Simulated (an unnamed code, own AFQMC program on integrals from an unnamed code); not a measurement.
# The germanium atom (triplet): quantum Monte Carlo beside coupled cluster, cc-pVQZ, part 2 of 2

unnamed code, Gaussian basis, and an in-house AFQMC program on its integrals; all values are calculated; cc-pVQZ, frozen cores.

**11. Full CI (quintet)**

Contents of in.yaml:

```yaml
crystal:
  periodic: [false, false, false]
  atoms:
    - {symbol: Ge, position_ang: [0.000000, 0.000000, 0.000000]}
basis:
  gaussian: {orbitals: cc-pVQZ}
magnetization: {spin_polarized: false, initial_magnetization: 4}
correlation: {method: fci, electrons: outside_noble_gas}
```

Launch:

```console
> dft run in.yaml --threads 1 --pin off --events-out ev --progress --plain --max-ram 16896MiB --backend cuda --devices 0, --max-vram 18GiB
```

The program printed:

```text
Functional definition: HF
  name "HF"
  cite "Fock, Z. Phys. 61, 126 (1930) doi:10.1007/BF01340294"
  parent pbe
  exchange = exact_x
  correlation = 0
651 factors; integrals over basis functions are off by at most 3.7e-8 eV
mean field evaluation 1: about -56468.8619 eV, gradient 9.6e0 eV
mean field evaluation 2: about -56468.8619 eV, gradient 9.6e0 eV
mean field evaluation 4: about -56470.2870 eV, gradient 8.8e-1 eV
mean field evaluation 8: about -56470.2928 eV, gradient 1.5e-2 eV
mean field -56470.29283706 eV, -2075.2449848226 hartree, gradient 1.8e-6 eV, S^2 6.000000; 0 other end points of the search recorded, 0 dependent functions left out
mean field evaluation 16: about -56470.1631 eV, gradient 3.7e0 eV
14 core orbitals not correlated: weight in the atoms' cores, before any rotation towards them, 1.000 or more for the frozen orbitals, at most 0.000 for the correlated occupied ones
reference -56470.29283706 eV, -2075.2449848226 hartree; 4, 0 occupied and 50, 54 virtual orbitals, 651 factors
state -56471.00101072 eV, -2075.2710097248 hartree
Total energy: -56471.00101072 eV, -2075.2710097248 hartree
```

Wall time 14 s (1 × NVIDIA H100 80GB HBM3 with 1 thread of AMD EPYC 7R13 (Zen 3), shared host); peak host memory 1.6 GiB.

From the report: 39,842 determinants, symmetry Au.

**12. CCSDT(Q) on UHF**

Contents of in.yaml:

```yaml
crystal:
  periodic: [false, false, false]
  atoms:
    - {symbol: Ge, position_ang: [0.000000, 0.000000, 0.000000]}
basis:
  gaussian: {orbitals: cc-pVQZ}
magnetization: {spin_polarized: true, initial_magnetization: 2}
correlation: {method: ccsdt_q, electrons: outside_noble_gas}
```

Launched as before.

The program printed (excerpt; [...] marks lines left out):

```text
Functional definition: HF
  name "HF"
  cite "Fock, Z. Phys. 61, 126 (1930) doi:10.1007/BF01340294"
  parent pbe
[...]
651 factors; integrals over basis functions are off by at most 3.7e-8 eV
[...]
mean field -56473.52016168 eV, -2075.3635868149 hartree, gradient 2.6e-6 eV, S^2 2.011313; 4 other end points of the search recorded, 0 dependent functions left out
14 core orbitals not correlated: weight in the atoms' cores, before any rotation towards them, 1.000 or more for the frozen orbitals, at most 0.000 for the correlated occupied ones
reference -56473.52016168 eV, -2075.3635868149 hartree; 3, 1 occupied and 51, 53 virtual orbitals, 651 factors
second order -1.45629937 eV of doubles, -0.00000000 eV of singles
cycle   1  -1.71054774 eV  change   -2.5e-1 eV  update   5.1e-2
[...]
cycle  11  -1.89783635 eV  change   -3.4e-8 eV  update   3.0e-7
perturbative correction -0.00121630 eV, -0.0000446981 hartree
Total energy: -56475.41921433 eV, -2075.4333757125 hartree
```

Run time: 2.3 s. Hardware: 1 × NVIDIA H100 80GB HBM3 with 1 thread of AMD EPYC 7R13 (Zen 3), shared host; peak host memory 1.6 GiB.

From the report: ⟨S²⟩ of the determinant 2.011 (pure triplet: 2.00); correlation -1.8991 eV; T1 0.010; largest double amplitude 0.09.

**13. Phaseless AFQMC, CISD trial on UHF**

It reads the integrals that the CCSD(T) run on this determinant wrote.

Launch:

```console
> afqmc ham --method phaseless --trial cisd --walkers 4000 --populations 20 --least-time 60 --time-step 0.005 --steps-per-block 50 --equilibration-blocks 28 --max-blocks 4000 --target-error 7e-05 --factor-cut 1e-05 --start spin_pure --seed 1709 --release-times 0.24,0.5,1,1.5 --release-step 0.02 --release-every 3 --taylor-order 6
```

The program printed:

```text
orbitals 54  electrons 3 1  factors 402 of 432
reference energy -2075.36358677 Eh
CCSD correlation -0.06713580 Eh in 8 cycles, weight of the determinant in the CISD state 0.9443
energy of the start -2075.430675 Eh
 block  time / (1/Eh)  mean weight  energy / Eh
     1     0.250  1.0000  -2075.430817
     2     0.500  1.0001  -2075.431189
     3     0.750  1.0001  -2075.431536
     4     1.000  0.9997  -2075.431922
     5     1.250  0.9999  -2075.432185
     6     1.500  1.0000  -2075.432344
     7     1.750  1.0000  -2075.432541
     8     2.000  1.0000  -2075.432666
     9     2.250  1.0000  -2075.432853
    10     2.500  0.9999  -2075.432936
    11     2.750  1.0000  -2075.432853
    12     3.000  1.0000  -2075.433026
    13     3.250  1.0000  -2075.432874
    14     3.500  0.9998  -2075.433048
    15     3.750  0.9999  -2075.433188
    16     4.000  1.0000  -2075.433180
    17     4.250  1.0000  -2075.433206
    18     4.500  1.0000  -2075.433121
    19     4.750  1.0001  -2075.433221
    20     5.000  0.9999  -2075.433268
    21     5.250  1.0001  -2075.433301
    22     5.500  1.0001  -2075.433213
    23     5.750  1.0000  -2075.433233
    24     6.000  1.0000  -2075.433119
    25     6.250  0.9998  -2075.433132
    26     6.500  0.9999  -2075.433319
    27     6.750  1.0000  -2075.433317
    28     7.000  1.0001  -2075.433279
    29     7.250  1.0002  -2075.433163
    30     7.500  1.0000  -2075.433205
    31     7.750  1.0001  -2075.433221
    32     8.000  1.0001  -2075.433171
    33     8.250  1.0001  -2075.433103
    34     8.500  1.0000  -2075.433305
    35     8.750  0.9998  -2075.433294
    36     9.000  1.0000  -2075.433269
    37     9.250  1.0002  -2075.433319
    38     9.500  1.0001  -2075.433297
    39     9.750  1.0000  -2075.433328
    40    10.000  1.0000  -2075.433260
    41    10.250  1.0002  -2075.433285
    42    10.500  1.0000  -2075.433444
    43    10.750  0.9999  -2075.433309
    44    11.000  0.9999  -2075.433165
    45    11.250  0.9998  -2075.433169
    46    11.500  1.0000  -2075.433360
    47    11.750  0.9999  -2075.433429
    48    12.000  1.0001  -2075.433359
    49    12.250  1.0000  -2075.433334
    50    12.500  0.9999  -2075.433130
    51    12.750  0.9996  -2075.433235
    52    13.000  0.9999  -2075.433137
    53    13.250  1.0000  -2075.433183
    54    13.500  1.0001  -2075.433312
    55    13.750  1.0001  -2075.433070
    56    14.000  0.9999  -2075.433099
    57    14.250  0.9999  -2075.433033
    58    14.500  1.0000  -2075.433086
    59    14.750  0.9999  -2075.433074
    60    15.000  1.0000  -2075.433063
    61    15.250  1.0001  -2075.433043
    62    15.500  0.9998  -2075.433107
    63    15.750  1.0000  -2075.433085
    64    16.000  1.0001  -2075.433076
    65    16.250  1.0000  -2075.433071
    66    16.500  1.0002  -2075.433001
    67    16.750  1.0000  -2075.433183
    68    17.000  0.9998  -2075.433065
    69    17.250  1.0000  -2075.433133
    70    17.500  1.0002  -2075.433113
    71    17.750  1.0000  -2075.433202
    72    18.000  0.9999  -2075.433264
    73    18.250  1.0000  -2075.433308
    74    18.500  1.0001  -2075.433498
    75    18.750  1.0000  -2075.433285
    76    19.000  1.0000  -2075.433368
    77    19.250  0.9999  -2075.433436
    78    19.500  1.0002  -2075.433344
error from the spread of 20 populations
released: time / (1/Eh)  energy / Eh  error  mean overlap
  0.24  -2075.433254  0.000029  0.9983
  0.50  -2075.433267  0.000026  0.9988
  1.00  -2075.433310  0.000028  1.0016
  1.50  -2075.433310  0.000027  1.0024
energy -2075.433216 +/- 0.000033 Eh
```

Energy -56475.4149 ± 0.0009 eV. Caveats: constraint bias not in the error.

**14. Phaseless AFQMC, single-determinant trial on UHF**

It reads the integrals that the CCSD(T) run on this determinant wrote.

Launch:

```console
> afqmc ham --method phaseless --trial hf --walkers 4000 --populations 20 --least-time 40 --time-step 0.005 --steps-per-block 20 --equilibration-blocks 112 --max-blocks 4000 --target-error 0.00036 --factor-cut 1e-05 --start spin_pure --seed 5748 --taylor-order 6
```

The program printed:

```text
orbitals 54  electrons 3 1  factors 402 of 432
reference energy -2075.36358677 Eh
CCSD correlation -0.06713580 Eh in 8 cycles, weight of the determinant in the CISD state 0.9443
energy of the start -2075.363669 Eh
 block  time / (1/Eh)  mean weight  energy / Eh
     1     0.100  1.0001  -2075.373716
     2     0.200  1.0003  -2075.381867
     3     0.300  1.0001  -2075.388487
     4     0.400  1.0003  -2075.394160
     5     0.500  1.0005  -2075.398389
     6     0.600  1.0001  -2075.402463
     7     0.700  1.0003  -2075.405558
     8     0.800  0.9999  -2075.408511
     9     0.900  1.0002  -2075.411221
    10     1.000  1.0002  -2075.413462
    11     1.100  1.0000  -2075.414795
    16     1.600  1.0000  -2075.422595
    21     2.100  1.0000  -2075.426256
    26     2.600  1.0000  -2075.427780
    31     3.100  0.9999  -2075.429259
    36     3.600  1.0001  -2075.430628
    41     4.100  0.9999  -2075.432390
    46     4.600  1.0001  -2075.431415
    51     5.100  1.0002  -2075.431272
    56     5.600  0.9999  -2075.432421
    61     6.100  1.0001  -2075.432100
    66     6.600  0.9999  -2075.433922
    71     7.100  1.0000  -2075.431530
    76     7.600  1.0000  -2075.430928
    81     8.100  1.0000  -2075.431460
    86     8.600  1.0000  -2075.432687
    91     9.100  1.0003  -2075.433021
    96     9.600  0.9998  -2075.432261
   101    10.100  1.0001  -2075.431499
   106    10.600  1.0002  -2075.432051
   111    11.100  0.9999  -2075.431621
   116    11.600  0.9996  -2075.431416
   121    12.100  0.9998  -2075.432599
   126    12.600  1.0000  -2075.430577
   131    13.100  1.0000  -2075.431674
   136    13.600  1.0000  -2075.430483
   141    14.100  0.9999  -2075.429777
   146    14.600  1.0001  -2075.431343
   151    15.100  1.0000  -2075.430336
   156    15.600  1.0001  -2075.430156
   161    16.100  1.0000  -2075.431503
   166    16.600  1.0001  -2075.430404
   171    17.100  1.0001  -2075.431523
   176    17.600  0.9998  -2075.430840
   181    18.100  1.0001  -2075.431817
   186    18.600  1.0002  -2075.431708
   191    19.100  1.0001  -2075.433200
   196    19.600  1.0000  -2075.434359
   201    20.100  0.9998  -2075.434593
error from the spread of 20 populations
energy -2075.431702 +/- 0.000346 Eh
```

Energy -56475.3737 ± 0.0094 eV. Caveats: constraint bias not in the error.

**15. Free-projection AFQMC, CISD trial on UHF**

It reads the integrals that the CCSD(T) run on this determinant wrote.

Launch:

```console
> afqmc ham --method free --trial cisd --walkers 4000 --time-step 0.03 --max-blocks 4000 --target-error 0.00014 --factor-cut 1e-05 --seed 2738 --times 0,0.3,0.6,1.2,1.8,2.4,3.6,4.8,6 --taylor-order 8
```

The program printed:

```text
orbitals 54  electrons 3 1  factors 402 of 432
reference energy -2075.36358677 Eh
CCSD correlation -0.06713580 Eh in 8 cycles, weight of the determinant in the CISD state 0.9443
repeat  energy at the last time / Eh  error
    10  -2075.433327  0.000039
    20  -2075.433362  0.000026
    30  -2075.433333  0.000029
time / (1/Eh)  energy / Eh  error  mean overlap
  0.00  -2075.430724  0.000001  1.0591
  0.30  -2075.432016  0.000006  1.0578
  0.60  -2075.432600  0.000006  1.0575
  1.20  -2075.433080  0.000009  1.0580
  1.80  -2075.433259  0.000008  1.0568
  2.40  -2075.433331  0.000007  1.0560
  3.60  -2075.433382  0.000013  1.0538
  4.80  -2075.433360  0.000018  1.0552
  6.00  -2075.433328  0.000029  1.0612
energy -2075.433328 +/- 0.000029 Eh
```

Hardware: 1 × NVIDIA H100 80GB HBM3 with 2 threads of AMD EPYC 7R13 (Zen 3), shared host.

Energy -56475.4179 ± 0.0008 eV. Caveats: remainder of the start not in the error.

**16. All levels side by side**

The full CI on restricted orbitals is not used as the yardstick for these unrestricted rows.

On the UHF determinant, counted from CCSDT(Q) (a yardstick, not exact):

```
                                                              level  energy (eV)  from CCSDT(Q) (meV)  statistical error (meV)
                                                                 HF  -56473.5202              +1899.1                               
                                                                MP2  -56474.9765               +442.8                               
                                                               CCSD  -56475.3470                +72.2                               
                                                            CCSD(T)  -56475.4045                +14.7                               
                                                           CCSDT(Q)  -56475.4192                  0.0                               
              Phaseless AFQMC, CISD trial, step 0.005, 4000 walkers  -56475.4149                 +4.4                      0.9
Phaseless AFQMC, single-determinant trial, step 0.005, 4000 walkers  -56475.3737                +45.5                      9.4
         Free-projection AFQMC, CISD trial, step 0.03, 4000 walkers  -56475.4179                 +1.3                      0.8
```

The functionals' totals stand on their own zeros and serve differences with other points: PBE -56508.359 eV; r2SCAN -56516.560 eV; PBE0 -56509.817 eV; B3LYP -56518.261 eV; wB97M-V -56513.938 eV; B2PLYP -56505.844 eV.

**17. What came out**

What follows sums up all 2 parts.

```
                                                      quantity            value
                                  CCSD(T) on UHF from CCSDT(Q)        +14.7 meV
              Phaseless AFQMC, CISD trial on UHF from CCSDT(Q)   +4.4 ± 0.9 meV
Phaseless AFQMC, single-determinant trial on UHF from CCSDT(Q)  +45.5 ± 9.4 meV
        Free-projection AFQMC, CISD trial on UHF from CCSDT(Q)   +1.3 ± 0.8 meV
```

**Reading.** On UHF the phaseless walk with the CISD trial lies +4.4 meV from CCSDT(Q), 5 times its error bar. A single-determinant trial moves the result by +41.2 meV. Free projection has no constraint; at the last time it gives +1.3 ± 0.8 meV, and from a start that isn't spin pure other spins can mix in. Error bars are statistical and leave out the constraint, the time step and what remains of the start.
